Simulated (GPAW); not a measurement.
# Ti3Ag (Pm-3m) in GPAW: a series of runs, part 2 of 2

GPAW 26.7.0. The steps go on from the part before.

## 4. Relaxation of cell and atoms, PBEsol, target pressure 30 GPa, at which the enthalpy is minimised

The input, run.py:

```python
from ase import Atoms
from ase.filters import FrechetCellFilter
from ase.io import write
from ase.optimize import BFGS
from ase.units import GPa
from gpaw import GPAW, PW, setup_paths

setup_paths.insert(0, '.')

atoms = Atoms(['Ag', 'Ti', 'Ti', 'Ti'],
              cell=[[4.098807, 0.0, 0.0],
                    [0.0, 4.098807, 0.0],
                    [0.0, 0.0, 4.098807]],
              scaled_positions=[[0.0, 0.0, 0.0],
                                [0.0, 0.5, 0.5],
                                [0.5, 0.0, 0.5],
                                [0.5, 0.5, 0.0]],
              pbc=True)

calc = GPAW(mode=PW(600),
            xc='PBEsol',
            kpts={'size': (6, 6, 6), 'gamma': True},
            occupations={'name': 'fermi-dirac', 'width': 0.05},
            nbands=48,
            convergence={'density': 1e-05, 'forces': 0.0001},
            maxiter=150,
            txt='gpaw.txt')
atoms.calc = calc
opt = BFGS(FrechetCellFilter(atoms, scalar_pressure=30 * GPa), trajectory='relax.traj', logfile='-')
done = opt.run(fmax=0.02, steps=60)
calc.write('gs.gpw')
write('result.traj', atoms)
print('Converged:', done)
print('Cell:', atoms.cell.cellpar().round(4))
print('Volume:', round(atoms.get_volume(), 4))
print(atoms.get_scaled_positions().round(5))
```

Potentials or basis: PAW data sets generated in the run's folder for this functional, pw.

Command:

```
$ gpaw-setup -f PBEsol Ag Ti
$ OMP_NUM_THREADS=1 python run.py
```

gpaw.txt:

```text
__  _  _
 | _ |_)|_||  |
 |__||  | ||/\| - 26.7.0

Input parameters:
  mode=PW(ecut=600.0),
  convergence={'density': 1e-05, 'forces': 0.0001},
  kpts=MonkhorstPack(size=(6, 6, 6), gamma=True),
  maxiter=150,
  nbands=48,
  occupations=Occupations(name='fermi-dirac', width=0.05),
  xc=XC(name='PBEsol')

Diagonalizing LCAO Hamiltonian
Converting LCAO to pw mode
    .---------.
   /|         |
  / |         |
 *  |         |
 | Ti         |
 |  .-Ti------.
 | /    Ti   /
 |/         /
 Ag--------*

Atoms  # Å, Bohr magnetons
|   | symbol |        x |        y |        z |    initial magnetic moments |
|---|--------|----------|----------|----------|-----------------------------|
| 0 |     Ag | 0.000000 | 0.000000 | 0.000000 | ( 0.0000,  0.0000,  0.0000) |
| 1 |     Ti | 0.000000 | 2.049403 | 2.049403 | ( 0.0000,  0.0000,  0.0000) |
| 2 |     Ti | 2.049403 | 0.000000 | 2.049403 | ( 0.0000,  0.0000,  0.0000) |
| 3 |     Ti | 2.049403 | 2.049403 | 0.000000 | ( 0.0000,  0.0000,  0.0000) |

Unit cell  # Å
| periodic |        x |        y |        z |  lengths |    angles |
|----------|----------|----------|----------|----------|-----------|
|      yes | 4.098807 | 0.000000 | 0.000000 | 4.098807 | 90.000000 |
|      yes | 0.000000 | 4.098807 | 0.000000 | 4.098807 | 90.000000 |
|      yes | 0.000000 | 0.000000 | 4.098807 | 4.098807 | 90.000000 |

Number of symmetries: 48
Symmetry operations  # r_c * U_cc + t_c -> r_c
[... 862 lines left out ...]
|  6 |  σ   |  1, 0, 0,  0,-1, 0,  0, 0, 1 |
|  7 |  C2  |  1, 0, 0,  0,-1, 0,  0, 0,-1 |
|  8 |  σ   |  0, 1, 0,  1, 0, 0,  0, 0, 1 |
[... 233 lines left out ...]
Stress tensor  # eV/Ang^3
|         x |         y |         z |
|-----------|-----------|-----------|
| -0.191960 |  0.000000 |  0.000000 |
|  0.000000 | -0.191960 |  0.000000 |
|  0.000000 |  0.000000 | -0.191960 |

Forces  # eV/Ang
|        x |        y |       z |
|----------|----------|---------|
|  0.00000 |  0.00000 | 0.00000 |  # Ag   0
| -0.00000 |  0.00000 | 0.00000 |  # Ti   1
|  0.00000 | -0.00000 | 0.00000 |  # Ti   2
| -0.00000 | -0.00000 | 0.00000 |  # Ti   3

Interpolating wave functions to new cell
[... 6 lines left out ...]
Atoms  # Å, Bohr magnetons
|   | symbol |         x |         y |         z |    initial magnetic moments |
|---|--------|-----------|-----------|-----------|-----------------------------|
| 0 |     Ag | -0.000000 | -0.000000 | -0.000000 | ( 0.0000,  0.0000,  0.0000) |
| 1 |     Ti |  0.000000 |  1.908217 |  1.908217 | ( 0.0000,  0.0000,  0.0000) |
| 2 |     Ti |  1.908217 | -0.000000 |  1.908217 | ( 0.0000,  0.0000,  0.0000) |
| 3 |     Ti |  1.908217 |  1.908217 |  0.000000 | ( 0.0000,  0.0000,  0.0000) |

Unit cell  # Å
| periodic |        x |         y |        z |  lengths |    angles |
|----------|----------|-----------|----------|----------|-----------|
|      yes | 3.816434 | -0.000000 | 0.000000 | 3.816434 | 90.000000 |
|      yes | 0.000000 |  3.816434 | 0.000000 | 3.816434 | 90.000000 |
|      yes | 0.000000 |  0.000000 | 3.816434 | 3.816434 | 90.000000 |

Number of symmetries: 48
Symmetry operations  # r_c * U_cc + t_c -> r_c
|    | kind |            matrix            |
|----|------|------------------------------|
|  0 |  E   |  1, 0, 0,  0, 1, 0,  0, 0, 1 |
|  1 |  σ   |  1, 0, 0,  0, 1, 0,  0, 0,-1 |
|  2 |  σ   |  1, 0, 0,  0, 0, 1,  0, 1, 0 |
|  3 |  C4  |  1, 0, 0,  0, 0, 1,  0,-1, 0 |
|  4 |  C4  |  1, 0, 0,  0, 0,-1,  0, 1, 0 |
|  5 |  σ   |  1, 0, 0,  0, 0,-1,  0,-1, 0 |
|  6 |  σ   |  1, 0, 0,  0,-1, 0,  0, 0, 1 |
|  7 |  C2  |  1, 0, 0,  0,-1, 0,  0, 0,-1 |
|  8 |  σ   |  0, 1, 0,  1, 0, 0,  0, 0, 1 |
[... 238 lines left out ...]
Forces  # eV/Ang
|        x |        y |        z |
|----------|----------|----------|
|  0.00000 | -0.00000 |  0.00000 |  # Ag   0
| -0.00000 | -0.00000 |  0.00000 |  # Ti   1
|  0.00000 |  0.00000 |  0.00000 |  # Ti   2
|  0.00000 |  0.00000 | -0.00000 |  # Ti   3

# Writing to gs.gpw (mode='')
```

stdout:

```text
Step          Energy          fmax
BFGS:    0      -11.824144        3.823960
BFGS:    1      -12.387334        3.188153
BFGS:    2      -13.473034        0.476278
BFGS:    3      -13.487100        0.065307
BFGS:    4      -13.488641        0.001056
Converged: True
Cell: [ 3.8164  3.8164  3.8164 90.     90.     90.    ]
Volume: 55.587
[[0.  0.  0. ]
 [0.  0.5 0.5]
 [0.5 0.  0.5]
 [0.5 0.5 0. ]]
```

Run time: 3.3 min. Hardware: 1 thread of Arm Neoverse V2, shared host; peak memory 0.25 GiB.

What came out:

```yaml
Free_energy: -23.8970 eV
Relaxed_volume: 13.90 Å³/atom
Relaxed_cell: a = 3.816 Å, b = 3.816 Å, c = 3.816 Å, α = 90.00°, β = 90.00°, γ = 90.00°
Space_group_after_relaxing_to_0.05_Å: Pm-3m (No. 221)
Energy_change_on_relaxing_the_enthalpy_is_what_falls: +204.5 meV/atom
Ionic_steps: 5
Pressure_after_relaxing: 30.0 GPa
Band_gap_on_the_k_mesh: none (metal or under the smearing width)
```

The path:
```tsv
step	energy change (eV)	largest force (eV/Å)	pressure (GPa)	volume (Å³)
1	0.0000	0.0000	-5.59	68.86
2	-0.0472	0.0000	-0.91	66.10
3	0.5893	0.0000	24.63	56.89
4	0.8526	0.0000	30.76	55.41
5	0.8180	0.0000	29.99	55.59
```

Final structure:
```
Ag Ti
1.0
     3.81643    0.00000    0.00000
     0.00000    3.81643    0.00000
     0.00000    0.00000    3.81643
Ag Ti
1 3
Direct
  0.00000 0.00000 0.00000
  0.00000 0.50000 0.50000
  0.50000 0.00000 0.50000
  0.50000 0.50000 0.00000
```

Caveat: the real-space grid changes only in steps as the cell moves; the volume moved by over 15 % at a fixed basis, so the end points are rough.

## 5. The runs side by side

```tsv
cell	target pressure	gap on the mesh (eV)	pressure (GPa)
relaxed to 10 GPa	10 GPa	none	9.8
relaxed to 20 GPa	20 GPa	none	20.0
relaxed to 30 GPa	30 GPa	none	30.0
```

Alike in all rows: task relaxation of cell and atoms; level PBEsol; potentials or basis PAW data sets generated in the run's folder for this functional, pw; no spin polarisation; k mesh 6 × 6 × 6; cutoff (eV) 600; smearing fermi-dirac 0.05 eV.

Caveats: the real-space grid changes only in steps as the cell moves; the volume moved by over 15 % at a fixed basis, so the end points are rough (some runs).

Total energies depend on the potentials used, so only differences within one code and one set of settings carry meaning.
